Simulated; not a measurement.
# LiHPd: convergence and cost

This session on LiHPd sets out to test the smearing width on a coarse mesh.

Method: DFT PBE, scalar-relativistic, plane waves, PAW.

**1. The starting structure**

Symmetry: P4/mmm, No. 123, tetragonal system. Conventional cell: a = 2.779 Å, b = 2.779 Å, c = 3.904 Å, α = 90.00°, β = 90.00°, γ = 90.00°. Around Li (site symmetry 4/mmm) lie 2 H at 1.95 Å. H (site symmetry 4/mmm) is surrounded by 2 Li at 1.95 Å and 4 Pd at 1.97 Å. Pd (site symmetry 4/mmm) has 4 H at 1.97 Å as nearest neighbours.

Coordinates:

```xyz
3
Lattice="2.7795 0.0000 0.0000 0.0000 2.7795 0.0000 0.0000 0.0000 3.9043" Properties=species:S:1:pos:R:3 pbc="T T T"
Li    1.3897    1.3897    1.9522
H     1.3897    1.3897    0.0000
Pd    0.0000    0.0000    0.0000
```

The structure comes from the Materials Project (structure only); it is used as listed.

**2. The base input**

The input, input.yaml:

```yaml
crystal:
  lattice:
    - [2.7794667, 0.0, 0.0]
    - [0.0, 2.7794667, 0.0]
    - [0.0, 0.0, 3.90431543]
  atoms:
    - { symbol: Li, position: [0.5, 0.5, 0.5] }
    - { symbol: H, position: [0.5, 0.5, 0.0] }
    - { symbol: Pd, position: [0.0, 0.0, 0.0] }
basis:
  ecutwfc: 420
kpoints:
  mp_grid: { grid: [16, 16, 12] }
hamiltonian:
  xc: pbe
scf:
  occupations: { method: gaussian, width: 0.1 }
output:
  forces: true
  stress: true
  eigenvalues: true
  populations: true
```

It was run beforehand and gave: -2398.2056 eV/atom at zero smearing, pressure 2.24 GPa, largest force 0.000 eV/Å, no gap on the mesh, in 6 SCF cycles and 4.8 s.

**3. Smearing width on a coarse mesh set to Gaussian 0.01 eV**

Edit input.yaml of step 2 so:

```diff
@@ -12,3 +12,3 @@
 kpoints:
-  mp_grid: { grid: [16, 16, 12] }
+  mp_grid: { grid: [8, 8, 6] }
 hamiltonian:
@@ -16,3 +16,3 @@
 scf:
-  occupations: { method: gaussian, width: 0.1 }
+  occupations: { method: gaussian, width: 0.01 }
 output:
@@ -21,2 +21 @@
   eigenvalues: true
-  populations: true
```

The program printed (excerpt; [...] marks lines left out):

```text
Warning: RAYON_NUM_THREADS=2 ignored (pool sized by the plan → 2); use --threads N
[...]
Pseudopotentials: kind: paw
Pseudopotential: Li, paw, valence charge 3, recommended cutoff 420 eV (normal), Li.paw
Pseudopotential: H, paw, valence charge 1, recommended cutoff 420 eV (normal), H.paw
Pseudopotential: Pd, paw, valence charge 18, recommended cutoff 420 eV (normal), Pd.paw
Functional definition: PBE
[...]
Crystal: 3 atoms, lattice volume = 30.163 Å³
Basis set: ecut = 420 eV, 601 PW (Γ), exchange–correlation on 40×40×54 points (8 copies of the dense FFT grid, shifted against one another)
Bands: 15, of which v1, the nominal top of the filled ones, is band 11 counted from 1 (10 counted from 0)
Symmetry: 16 space group operations
Space group: P4/mmm (ITA 123), of the structure as read, at distance tolerance 3.1e-5 Å
k-points: 60 of 384
[...]
SCF iter   1: F=—  HF=-7194.616695 eV  |F-HF|=—  |Δ(HF+E_count)|=         —  Δρ=3.02e-3  dr2=9.39e-4  ethr=1.77e-3  ⟨swp⟩=5.9  Hψ=4559  notcnv=0
[...]
SCF iter   6: F=-7194.617614 eV  HF=-7194.617614 eV  |F-HF|=2.92e-10  |Δ(HF+E_count)|=   4.06e-8  Δρ=1.81e-6  dr2=6.35e-10  ethr=4.55e-10  ⟨swp⟩=4.3  Hψ=2760  notcnv=0
[...]
SCF converged after 6 iterations
Free energy (F): -7194.617614 eV
[...]
E sigma→0 (E₀):  -7194.617511 eV
Entropy (-TS):   -0.000206 eV (-0.069 meV/atom)
Fermi energy:    11.597872 eV
[...]
--- Forces (eV/Å), atoms counted from 1 ---
  atom   1  Li     0.00000000     0.00000000     0.00000000
  atom   2  H      0.00000000    -0.00000000     0.00000000
  atom   3  Pd    -0.00000000     0.00000000     0.00000000
[...]
--- Stress (GPa, compression-positive) ---
        2.791256       0.000000       0.000000
        0.000000       2.791256       0.000000
        0.000000       0.000000       1.137331
  P = ⅓ Tr σ = 2.2399 GPa (22.399 kbar)
--- Band table (eV; the first three rows and the last of 60) ---
  k-point 0: bands = ["-73.0923", "-38.7693", "-38.7693", "-38.7667", "-34.3106", "2.3498", "6.7851", "7.3122", "9.5976", "9.5976", "10.0233", "13.0751", "17.0699", "21.8559", "21.8559"]
[...]
```

It took 0.95 s on 2 threads of an Arm CPU, shared host; peak memory 0.29 GiB.

Read-out: -2398.2058 eV/atom at zero smearing, pressure 2.24 GPa and no gap on the mesh.

**4. Smearing width on a coarse mesh: Gaussian 0.05 eV**

Edit input.yaml of step 3 so:

```diff
@@ -16,3 +16,3 @@
 scf:
-  occupations: { method: gaussian, width: 0.01 }
+  occupations: { method: gaussian, width: 0.05 }
 output:
```

The program printed (excerpt; [...] marks lines left out):

```text
Warning: RAYON_NUM_THREADS=2 ignored (pool sized by the plan → 2); use --threads N
[...]
[... 5 set-up lines as earlier in the session ...]
[...]
Crystal: 3 atoms, lattice volume = 30.163 Å³
Basis set: ecut = 420 eV, 601 PW (Γ), exchange–correlation on 40×40×54 points (8 copies of the dense FFT grid, shifted against one another)
Bands: 15, of which v1, the nominal top of the filled ones, is band 11 counted from 1 (10 counted from 0)
[... 2 set-up lines as earlier in the session ...]
k-points: 60 of 384
[...]
SCF iter   6: F=-7194.618460 eV  HF=-7194.618460 eV  |F-HF|=1.82e-11  |Δ(HF+E_count)|=   6.97e-9  Δρ=2.65e-6  dr2=1.44e-9  ethr=1.48e-10  ⟨swp⟩=2.3  Hψ=2885  notcnv=0
[...]
SCF converged after 6 iterations
Free energy (F): -7194.618460 eV
[...]
E sigma→0 (E₀):  -7194.617904 eV
Entropy (-TS):   -0.001111 eV (-0.370 meV/atom)
Fermi energy:    11.585165 eV
[...]
--- Forces (eV/Å), atoms counted from 1 ---
  atom   1  Li    -0.00000000    -0.00000000     0.00000000
  atom   2  H      0.00000000     0.00000000     0.00000000
  atom   3  Pd     0.00000000     0.00000000     0.00000000
[...]
--- Stress (GPa, compression-positive) ---
        2.775118       0.000000       0.000000
        0.000000       2.775118       0.000000
        0.000000       0.000000       1.193995
  P = ⅓ Tr σ = 2.2481 GPa (22.481 kbar)
--- Band table (eV; the first three rows and the last of 60) ---
  k-point 0: bands = ["-73.0918", "-38.7691", "-38.7691", "-38.7656", "-34.3100", "2.3494", "6.7849", "7.3129", "9.5982", "9.5982", "10.0231", "13.0751", "17.0701", "21.8559", "21.8559"]
[...]
```

Wall time 0.98 s (2 threads of an Arm CPU, shared host); peak memory 0.29 GiB.

Result: -2398.2060 eV/atom at zero smearing, pressure 2.25 GPa and no gap on the mesh.

**5. Smearing width on a coarse mesh set to Gaussian 0.2 eV**

Edit input.yaml of step 4 so:

```diff
@@ -16,3 +16,3 @@
 scf:
-  occupations: { method: gaussian, width: 0.05 }
+  occupations: { method: gaussian, width: 0.2 }
 output:
```

The program printed (excerpt; [...] marks lines left out):

```text
Warning: RAYON_NUM_THREADS=2 ignored (pool sized by the plan → 2); use --threads N
[...]
[... 5 set-up lines as earlier in the session ...]
[...]
Crystal: 3 atoms, lattice volume = 30.163 Å³
Basis set: ecut = 420 eV, 601 PW (Γ), exchange–correlation on 40×40×54 points (8 copies of the dense FFT grid, shifted against one another)
Bands: 15, of which v1, the nominal top of the filled ones, is band 11 counted from 1 (10 counted from 0)
[... 2 set-up lines as earlier in the session ...]
k-points: 60 of 384
[...]
SCF iter   6: F=-7194.623300 eV  HF=-7194.623300 eV  |F-HF|=2.36e-11  |Δ(HF+E_count)|=   1.34e-8  Δρ=1.29e-6  dr2=1.88e-10  ethr=3.28e-10  ⟨swp⟩=2.3  Hψ=3077  notcnv=0
[...]
SCF converged after 6 iterations
Free energy (F): -7194.623300 eV
[...]
E sigma→0 (E₀):  -7194.618863 eV
Entropy (-TS):   -0.008873 eV (-2.958 meV/atom)
Fermi energy:    11.593038 eV
[...]
--- Forces (eV/Å), atoms counted from 1 ---
  atom   1  Li     0.00000000     0.00000000     0.00000000
  atom   2  H      0.00000000     0.00000000     0.00000000
  atom   3  Pd    -0.00000000    -0.00000000     0.00000000
[...]
--- Stress (GPa, compression-positive) ---
        2.738590       0.000000       0.000000
        0.000000       2.738590       0.000000
        0.000000       0.000000       1.387045
  P = ⅓ Tr σ = 2.2881 GPa (22.881 kbar)
--- Band table (eV; the first three rows and the last of 60) ---
  k-point 0: bands = ["-73.0908", "-38.7692", "-38.7692", "-38.7624", "-34.3100", "2.3491", "6.7850", "7.3145", "9.5998", "9.5998", "10.0225", "13.0750", "17.0708", "21.8559", "21.8559"]
[...]
```

Wall time 0.95 s (2 threads of an Arm CPU, shared host); peak memory 0.29 GiB.

This run gives -2398.2063 eV/atom at zero smearing, pressure 2.29 GPa and no gap on the mesh.

**6. Smearing width on a coarse mesh: Gaussian 0.4 eV**

Edit input.yaml of step 5 so:

```diff
@@ -16,3 +16,3 @@
 scf:
-  occupations: { method: gaussian, width: 0.2 }
+  occupations: { method: gaussian, width: 0.4 }
 output:
```

The program printed (excerpt; [...] marks lines left out):

```text
Warning: RAYON_NUM_THREADS=2 ignored (pool sized by the plan → 2); use --threads N
[...]
[... 5 set-up lines as earlier in the session ...]
[...]
Crystal: 3 atoms, lattice volume = 30.163 Å³
Basis set: ecut = 420 eV, 601 PW (Γ), exchange–correlation on 40×40×54 points (8 copies of the dense FFT grid, shifted against one another)
Bands: 15, of which v1, the nominal top of the filled ones, is band 11 counted from 1 (10 counted from 0)
[... 2 set-up lines as earlier in the session ...]
k-points: 60 of 384
[...]
SCF iter   6: F=-7194.635775 eV  HF=-7194.635775 eV  |F-HF|=2.81e-9  |Δ(HF+E_count)|=   3.27e-9  Δρ=3.83e-6  dr2=4.45e-9  ethr=2.22e-10  ⟨swp⟩=2.1  Hψ=2796  notcnv=0
[...]
SCF converged after 6 iterations
Free energy (F): -7194.635775 eV
[...]
E sigma→0 (E₀):  -7194.619255 eV
Entropy (-TS):   -0.033039 eV (-11.013 meV/atom)
Fermi energy:    11.623895 eV
[...]
--- Forces (eV/Å), atoms counted from 1 ---
  atom   1  Li     0.00000000    -0.00000000     0.00000000
  atom   2  H      0.00000000    -0.00000000     0.00000000
  atom   3  Pd    -0.00000000     0.00000000     0.00000000
[...]
--- Stress (GPa, compression-positive) ---
        2.612504       0.000000       0.000000
        0.000000       2.612504       0.000000
        0.000000       0.000000       1.682122
  P = ⅓ Tr σ = 2.3024 GPa (23.024 kbar)
--- Band table (eV; the first three rows and the last of 60) ---
  k-point 0: bands = ["-73.0968", "-38.7779", "-38.7779", "-38.7626", "-34.3037", "2.3421", "6.7763", "7.3159", "9.5965", "9.5965", "10.0125", "13.0748", "17.0693", "21.8560", "21.8560"]
[...]
```

Wall time 0.95 s (2 threads of an Arm CPU, shared host); peak memory 0.29 GiB.

This run gives -2398.2064 eV/atom at zero smearing, pressure 2.30 GPa and no gap on the mesh.

**7. Summary: the smearing width on a coarse mesh**

ΔE: energy per atom at zero smearing, less that of the base run (16×16×12 mesh through Γ, Gaussian smearing of 0.1 eV). Pressure is positive in compression.

```tsv
rule, width (eV)	ΔE (meV/atom)	ΔF, free energy (meV/atom)	pressure (GPa)	SCF cycles	CPU time
Gaussian 0.01	-0.22	0.14	2.24	6	1.7 s
Gaussian 0.05	-0.35	-0.14	2.25	6	1.8 s
Gaussian 0.1	-0.48	-0.55	2.27	6	1.7 s
Gaussian 0.2	-0.67	-1.75	2.29	6	1.7 s
Gaussian 0.4	-0.80	-5.91	2.30	6	1.7 s
```

Times: CPU seconds on a shared machine, a rough guide.

**8. What came out**

| quantity | value |
| --- | --- |
| largest energy shift, smearing width on a coarse mesh | -0.80 meV/atom at Gaussian 0.4 |

In words: Smearing shifts the free energy by as much as 5.91 meV/atom (Gaussian 0.4); extrapolating to zero width leaves 0.80 at most. For the widths that shift F most, the extrapolation takes out most of the shift. On the coarse mesh the shift from the base is least at Gaussian 0.01 eV (0.22 meV/atom): here the narrowest width does best.
